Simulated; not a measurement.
# TiNi: the cost of one run

Program: an electronic-structure code. Level of theory: DFT r2SCAN, scalar-relativistic, plane waves, PAW. These are calculated values, not measurements.

## Step 1: The system as given

The structure is cubic, space group Pm-3m (No. 221). The conventional cell has a = 3.315 Å, b = 3.315 Å, c = 3.315 Å, α = 90.00°, β = 90.00°, γ = 90.00°. Hf (site symmetry m-3m) is surrounded by 8 Pt at 2.87 Å. Pt (site symmetry m-3m) is surrounded by 8 Hf at 2.87 Å.

Coordinates:

```cif
data_structure
_symmetry_space_group_name_H-M 'P 1'
_symmetry_Int_Tables_number 1
_cell_length_a 3.3146
_cell_length_b 3.3146
_cell_length_c 3.3146
_cell_angle_alpha 90.000
_cell_angle_beta 90.000
_cell_angle_gamma 90.000
_cell_volume 36.42
loop_
_atom_site_label
_atom_site_type_symbol
_atom_site_fract_x
_atom_site_fract_y
_atom_site_fract_z
_atom_site_occupancy
Hf1 Hf 0.00000 0.00000 0.00000 1
Pt1 Pt 0.50000 0.50000 0.50000 1
```

This cell was relaxed beforehand with the same method: volume 18.21 Å³/atom, gap on the mesh none (metal).

## Step 2: Swap Hf → Ti, Pt → Ni

The start of TiNi: fractional positions of relaxed HfPt, cell scaled by 0.940, a guess from tabulated radii. Atoms that may carry a moment start with parallel spins.

## Step 3: A first look at the start (TiNi)

Contents of input.yaml:

```yaml
crystal:
  lattice:
    - [3.1147798341, 0.0, 0.0]
    - [0.0, 3.1147798341, 0.0]
    - [0.0, 0.0, 3.1147798341]
  atoms:
    - { symbol: Ti, position: [0.0, 0.0, 0.0] }
    - { symbol: Ni, position: [0.5, 0.5, 0.5], spin: 2.0 }
basis:
  ecutwfc: 500
kpoints:
  mp_grid: { grid: [6, 6, 6] }
hamiltonian:
  xc: r2scan
scf:
  occupations: { method: gaussian, width: 0.1 }
  lower_state_search: "off"
output:
  forces: true
  stress: true
  eigenvalues: true
  populations: true
magnetization:
  spin_polarized: true
```

What time and memory should one allow on 1 thread of an Arm CPU, shared host?

About 38 s, with a peak of 0.4 GiB.
